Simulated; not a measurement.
# The germanium atom (triplet): density functionals in def2-TZVP

What do functionals of several rungs give for the germanium atom (triplet)?

Computed with an electronic-structure code, Gaussian basis. Level: def2-TZVP, all electrons in the functionals, frozen cores in the correlation of double hybrids and RPA.

To be run: SPW92, PBE, BLYP, revPBE, r2SCAN, B97M-V, PBE0, B3LYP, r2SCANh, r2SCAN0, BHLYP, CAM-B3LYP, wB97X-V, wB97M-V, HSE06, B2PLYP, PBE-QIDH, RPA-PBE.

### Step 1. The atom

A free atom, in its lowest state of this spin that the program finds. No spin-orbit coupling is included. The filled d shell of Ge may be among the frozen orbitals whatever the setting's name suggests; the logs give the count.

1 atom, charge 0, spin multiplicity 3.

No dispersion term is added; B97M-V, wB97X-V, wB97M-V hold VV10 nonlocal correlation. B3LYP takes the VWN-RPA correlation. HSE06 is the plane-wave form.

### Step 2. SPW92 (unrestricted)

Contents of in.yaml:

```yaml
crystal:
  periodic: [false, false, false]
  atoms:
    - {symbol: Ge, position_ang: [0.000000, 0.000000, 0.000000]}
basis:
  gaussian: {orbitals: def2-TZVP}
magnetization: {spin_polarized: true, initial_magnetization: 2}
hamiltonian: {xc: {name: SPW92}}
```

Run with:

```
$ dft run in.yaml --threads 1 --pin off --events-out ev --progress --plain --max-ram 2393MiB
```

The log of the run:

```text
Functional definition: SPW92
  name "SPW92"
  cite "Dirac, Proc. Camb. Phil. Soc. 26, 376 (1930) doi:10.1017/S0305004100016108"
  cite "Slater, Phys. Rev. 81, 385 (1951) doi:10.1103/PhysRev.81.385"
  cite "Perdew & Wang, Phys. Rev. B 45, 13244 (1992) doi:10.1103/PhysRevB.45.13244"
  exchange = slater_x
  correlation = pw_c
358 factors; their error is unknown
mean field evaluation 1: about -56429.2162 eV, gradient 1.3e1 eV
mean field evaluation 2: about -56429.1058 eV, gradient 1.6e1 eV
mean field evaluation 4: about -56429.4322 eV, gradient 1.7e0 eV
mean field evaluation 8: about -56429.4282 eV, gradient 1.8e0 eV
mean field evaluation 16: about -56429.3729 eV, gradient 3.0e0 eV
mean field evaluation 32: about -56429.4440 eV, gradient 5.2e-2 eV
mean field -56429.44388631 eV, -2073.7438135712 hartree, gradient 2.7e-5 eV, S^2 2.000895; 3 other end points of the search recorded, 0 dependent functions left out
reference -56429.44390533 eV, -2073.7438142699 hartree; 17, 15 occupied and 31, 33 virtual orbitals, 358 factors
Total energy: -56429.44390533 eV, -2073.7438142699 hartree
```

Run time: 0.66 s. Hardware: 1 thread of Arm Neoverse V2, shared host.

From the report: ⟨S²⟩ of the determinant 2.001 (pure triplet: 2.00).

### Step 3. PBE (unrestricted)

in.yaml: that of step 2 with these lines changed.

```diff
@@ -7,2 +7,3 @@
 magnetization: {spin_polarized: true, initial_magnetization: 2}
-hamiltonian: {xc: {name: SPW92}}
+hamiltonian: {xc: {name: PBE}}
+output: {orbitals: {seedname: orbitals}}
```

Launched as before.

The log of the run:

```text
Functional definition: PBE
  name "PBE"
  cite "Perdew, Burke & Ernzerhof, Phys. Rev. Lett. 77, 3865 (1996) doi:10.1103/PhysRevLett.77.3865"
  parent pbe
  parameter kappa = 0.804
  parameter beta = 0.06672455060314922
  exchange = pbe_x(kappa = kappa, mu = beta*pi^2/3)
  correlation = pbe_c(beta = beta)
358 factors; their error is unknown
mean field evaluation 1: about -56507.0556 eV, gradient 1.1e1 eV
mean field evaluation 2: about -56507.0570 eV, gradient 1.2e1 eV
mean field evaluation 4: about -56507.2233 eV, gradient 1.4e-1 eV
mean field evaluation 8: about -56507.2127 eV, gradient 3.0e-5 eV
mean field evaluation 16: about -56507.1301 eV, gradient 3.1e0 eV
mean field -56507.21272198 eV, -2076.6017655683 hartree, gradient 3.0e-5 eV, S^2 2.002052; 1 other end points of the search recorded, 0 dependent functions left out
reference -56507.21274650 eV, -2076.6017664693 hartree; 17, 15 occupied and 31, 33 virtual orbitals, 358 factors
Total energy: -56507.21274650 eV, -2076.6017664693 hartree
```

Run time: 0.85 s. Hardware: 1 thread of Arm Neoverse V2, shared host.

From the report: ⟨S²⟩ of the determinant 2.002 (pure triplet: 2.00).

### Step 4. BLYP (unrestricted)

in.yaml: that of step 3 with these lines changed.

```diff
@@ -7,3 +7,2 @@
 magnetization: {spin_polarized: true, initial_magnetization: 2}
-hamiltonian: {xc: {name: PBE}}
-output: {orbitals: {seedname: orbitals}}
+hamiltonian: {xc: {name: BLYP}}
```

Same command.

The log of the run:

```text
Functional definition: BLYP
  name "BLYP"
  cite "Becke, Phys. Rev. A 38, 3098 (1988) doi:10.1103/PhysRevA.38.3098"
  cite "Lee, Yang & Parr, Phys. Rev. B 37, 785 (1988) doi:10.1103/PhysRevB.37.785"
  parameter beta = 0.0042
  parameter a = 0.04918
  parameter b = 0.132
  parameter c = 0.2533
  parameter d = 0.349
  exchange = b88_x(beta = beta)
  correlation = lyp_c(a = a, b = b, c = c, d = d)
358 factors; their error is unknown
mean field evaluation 1: about -56517.3578 eV, gradient 1.2e1 eV
mean field evaluation 2: about -56517.2806 eV, gradient 1.4e1 eV
mean field evaluation 4: about -56517.5579 eV, gradient 6.7e-1 eV
mean field evaluation 8: about -56517.5511 eV, gradient 1.0e-3 eV
mean field evaluation 16: about -56517.5511 eV, gradient 5.2e-2 eV
mean field -56517.55114091 eV, -2076.9816954562 hartree, gradient 3.4e-6 eV, S^2 2.001403; 1 other end points of the search recorded, 0 dependent functions left out
reference -56517.55133990 eV, -2076.9817027690 hartree; 17, 15 occupied and 31, 33 virtual orbitals, 358 factors
Total energy: -56517.55133990 eV, -2076.9817027690 hartree
```

Wall time 0.88 s (1 thread of Arm Neoverse V2, shared host).

From the report: ⟨S²⟩ of the determinant 2.001 (pure triplet: 2.00).

### Step 5. revPBE (unrestricted)

in.yaml: that of step 4 with these lines changed.

```diff
@@ -7,2 +7,2 @@
 magnetization: {spin_polarized: true, initial_magnetization: 2}
-hamiltonian: {xc: {name: BLYP}}
+hamiltonian: {xc: {name: revPBE}}
```

The command is unchanged.

The log of the run:

```text
Functional definition: revPBE
  name "revPBE"
  cite "Zhang & Yang, Phys. Rev. Lett. 80, 890 (1998) doi:10.1103/PhysRevLett.80.890"
  cite "Perdew, Burke & Ernzerhof, Phys. Rev. Lett. 77, 3865 (1996) doi:10.1103/PhysRevLett.77.3865"
  parameter kappa = 1.245
  parameter beta = 0.06672455060314922
  exchange = pbe_x(kappa = kappa, mu = beta*pi^2/3)
  correlation = pbe_c(beta = beta)
358 factors; their error is unknown
mean field evaluation 1: about -56511.4102 eV, gradient 1.0e1 eV
mean field evaluation 2: about -56511.4177 eV, gradient 1.1e1 eV
mean field evaluation 4: about -56511.5619 eV, gradient 1.6e-1 eV
mean field evaluation 8: about -56511.5514 eV, gradient 5.1e-5 eV
mean field evaluation 16: about -56511.4627 eV, gradient 3.1e0 eV
mean field -56511.55137656 eV, -2076.7612081832 hartree, gradient 5.1e-5 eV, S^2 2.002445; 1 other end points of the search recorded, 0 dependent functions left out
reference -56511.55140705 eV, -2076.7612093038 hartree; 17, 15 occupied and 31, 33 virtual orbitals, 358 factors
Total energy: -56511.55140705 eV, -2076.7612093038 hartree
```

Run time: 0.82 s. Hardware: 1 thread of Arm Neoverse V2, shared host.

From the report: ⟨S²⟩ of the determinant 2.002 (pure triplet: 2.00).

### Step 6. r2SCAN (unrestricted)

in.yaml: that of step 5 with these lines changed.

```diff
@@ -7,2 +7,2 @@
 magnetization: {spin_polarized: true, initial_magnetization: 2}
-hamiltonian: {xc: {name: revPBE}}
+hamiltonian: {xc: {name: r2SCAN}}
```

Launched as before.

The log of the run:

```text
Functional definition: r2SCAN
  name "r2SCAN"
  cite "Furness, Kaplan, Ning, Perdew & Sun, J. Phys. Chem. Lett. 11, 8208 (2020) doi:10.1021/acs.jpclett.0c02405"
  cite "Furness, Kaplan, Ning, Perdew & Sun, J. Phys. Chem. Lett. 11, 9248 (2020) doi:10.1021/acs.jpclett.0c03077"
  parent r2scan
  parameter k0 = 0.174
  parameter k1 = 0.065
  parameter a1 = 4.9479
  exchange = r2scan_x(k0 = k0, k1 = k1, a1 = a1)
  correlation = r2scan_c
358 factors; their error is unknown
mean field evaluation 1: about -56515.3108 eV, gradient 7.2e0 eV
mean field evaluation 2: about -56515.3725 eV, gradient 6.9e0 eV
mean field evaluation 4: about -56515.4269 eV, gradient 2.1e-1 eV
mean field evaluation 8: about -56515.4191 eV, gradient 1.1e-3 eV
mean field evaluation 16: about -56515.4191 eV, gradient 1.4e-4 eV
mean field -56515.41912481 eV, -2076.9033453096 hartree, gradient 1.1e-5 eV, S^2 2.005161; 1 other end points of the search recorded, 0 dependent functions left out
reference -56515.41913234 eV, -2076.9033455864 hartree; 17, 15 occupied and 31, 33 virtual orbitals, 358 factors
Total energy: -56515.41913234 eV, -2076.9033455864 hartree
```

Wall time 2.4 s (1 thread of Arm Neoverse V2, shared host).

From the report: ⟨S²⟩ of the determinant 2.005 (pure triplet: 2.00).

### Step 7. B97M-V (unrestricted)

in.yaml: that of step 6 with these lines changed.

```diff
@@ -7,2 +7,2 @@
 magnetization: {spin_polarized: true, initial_magnetization: 2}
-hamiltonian: {xc: {name: r2SCAN}}
+hamiltonian: {xc: {name: B97M-V}}
```

The command is unchanged.

The log of the run, shortened:

```text
Functional definition: B97M-V
  name "B97M-V"
  cite "Mardirossian & Head-Gordon, J. Chem. Phys. 142, 074111 (2015) doi:10.1063/1.4907719"
  cite "Becke, J. Chem. Phys. 107, 8554 (1997) doi:10.1063/1.475007"
  cite "Vydrov & Van Voorhis, J. Chem. Phys. 133, 244103 (2010) doi:10.1063/1.3521275"
  # Of w^i u^j: cxij and so on, Table III.
[...]
  gx(w, u) = cx00 + cx01*u + cx02*u^2 + (cx10 + cx11*u)*w
  gss(w, u) = css00 + css02*u^2 + css10*w + (css32*w^3 + css42*w^4)*u^2
  gos(w, u) = cos00 + cos01*u + cos03*u^3 + cos10*w + cos32*w^3*u^2
[...]
      + integral(e_c_pw_mod_opposite_spin*gos(b97_w_opposite, b97_u_opposite)) + vv10(b, c)
358 factors; their error is unknown
[...]
mean field -56504.98729829 eV, -2076.5199827561 hartree, gradient 2.0e-5 eV, S^2 2.002224; 1 other end points of the search recorded, 0 dependent functions left out
reference -56504.98733120 eV, -2076.5199839657 hartree; 17, 15 occupied and 31, 33 virtual orbitals, 358 factors
Total energy: -56504.98733120 eV, -2076.5199839657 hartree
```

It took 3.3 s on 1 thread of Arm Neoverse V2, shared host.

From the report: ⟨S²⟩ of the determinant 2.002 (pure triplet: 2.00).

### Step 8. PBE0 (unrestricted)

in.yaml: that of step 7 with these lines changed.

```diff
@@ -7,2 +7,3 @@
 magnetization: {spin_polarized: true, initial_magnetization: 2}
-hamiltonian: {xc: {name: B97M-V}}
+hamiltonian: {xc: {name: PBE0}}
+output: {orbitals: {seedname: orbitals}}
```

Launched as before.

The log of the run:

```text
Functional definition: PBE0
  name "PBE0"
  cite "Adamo & Barone, J. Chem. Phys. 110, 6158 (1999) doi:10.1063/1.478522"
  cite "Perdew, Burke & Ernzerhof, Phys. Rev. Lett. 77, 3865 (1996) doi:10.1103/PhysRevLett.77.3865"
  parent pbe
  parameter a = 0.25
  parameter kappa = 0.804
  parameter beta = 0.06672455060314922
  exchange = (1 - a)*pbe_x(kappa = kappa, mu = beta*pi^2/3) + a*exact_x
  correlation = pbe_c(beta = beta)
319 factors; integrals over basis functions are off by at most 6.7e-5 eV
mean field evaluation 1: about -56508.5913 eV, gradient 6.1e0 eV
mean field evaluation 2: about -56508.6341 eV, gradient 5.3e0 eV
mean field evaluation 4: about -56508.6654 eV, gradient 1.1e-1 eV
mean field evaluation 8: about -56508.6657 eV, gradient 5.8e-4 eV
mean field -56508.66569257 eV, -2076.6551612528 hartree, gradient 4.7e-5 eV, S^2 2.003394; 0 other end points of the search recorded, 0 dependent functions left out
reference -56508.66571097 eV, -2076.6551619289 hartree; 17, 15 occupied and 31, 33 virtual orbitals, 319 factors
Total energy: -56508.66571097 eV, -2076.6551619289 hartree
```

It took 0.79 s on 1 thread of Arm Neoverse V2, shared host.

From the report: ⟨S²⟩ of the determinant 2.003 (pure triplet: 2.00).

### Step 9. B3LYP (unrestricted)

in.yaml: that of step 8 with these lines changed.

```diff
@@ -7,3 +7,2 @@
 magnetization: {spin_polarized: true, initial_magnetization: 2}
-hamiltonian: {xc: {name: PBE0}}
-output: {orbitals: {seedname: orbitals}}
+hamiltonian: {xc: {name: B3LYP}}
```

Launched as before.

The log of the run, shortened:

```text
Functional definition: B3LYP
  name "B3LYP"
  cite "Stephens, Devlin, Chabalowski & Frisch, J. Phys. Chem. 98, 11623 (1994) doi:10.1021/j100096a001"
  cite "Becke, Phys. Rev. A 38, 3098 (1988) doi:10.1103/PhysRevA.38.3098"
  cite "Lee, Yang & Parr, Phys. Rev. B 37, 785 (1988) doi:10.1103/PhysRevB.37.785"
  cite "Vosko, Wilk & Nusair, Can. J. Phys. 58, 1200 (1980) doi:10.1139/p80-159"
[...]
319 factors; integrals over basis functions are off by at most 6.7e-5 eV
[...]
mean field -56517.10049475 eV, -2076.9651345155 hartree, gradient 2.5e-5 eV, S^2 2.002208; 1 other end points of the search recorded, 0 dependent functions left out
reference -56517.10064277 eV, -2076.9651399550 hartree; 17, 15 occupied and 31, 33 virtual orbitals, 319 factors
Total energy: -56517.10064277 eV, -2076.9651399550 hartree
```

Run time: 1.2 s. Hardware: 1 thread of Arm Neoverse V2, shared host.

From the report: ⟨S²⟩ of the determinant 2.002 (pure triplet: 2.00).

### Step 10. r2SCANh (unrestricted)

in.yaml: that of step 9 with these lines changed.

```diff
@@ -7,2 +7,2 @@
 magnetization: {spin_polarized: true, initial_magnetization: 2}
-hamiltonian: {xc: {name: B3LYP}}
+hamiltonian: {xc: {name: r2SCANh}}
```

Launched as before.

The log of the run, shortened:

```text
Functional definition: r2SCANh
  name "r2SCANh"
  cite "Bursch, Neugebauer, Ehlert & Grimme, J. Chem. Phys. 156, 134105 (2022) doi:10.1063/5.0086040"
  cite "Furness, Kaplan, Ning, Perdew & Sun, J. Phys. Chem. Lett. 11, 8208 (2020) doi:10.1021/acs.jpclett.0c02405"
  cite "Furness, Kaplan, Ning, Perdew & Sun, J. Phys. Chem. Lett. 11, 9248 (2020) doi:10.1021/acs.jpclett.0c03077"
  parent r2scan
[...]
319 factors; integrals over basis functions are off by at most 6.7e-5 eV
[...]
mean field -56515.24000194 eV, -2076.8967626657 hartree, gradient 4.5e-5 eV, S^2 2.005435; 1 other end points of the search recorded, 0 dependent functions left out
reference -56515.24000881 eV, -2076.8967629183 hartree; 17, 15 occupied and 31, 33 virtual orbitals, 319 factors
Total energy: -56515.24000881 eV, -2076.8967629183 hartree
```

It took 2.6 s on 1 thread of Arm Neoverse V2, shared host.

From the report: ⟨S²⟩ of the determinant 2.005 (pure triplet: 2.00).

[end of part 1 of 2]
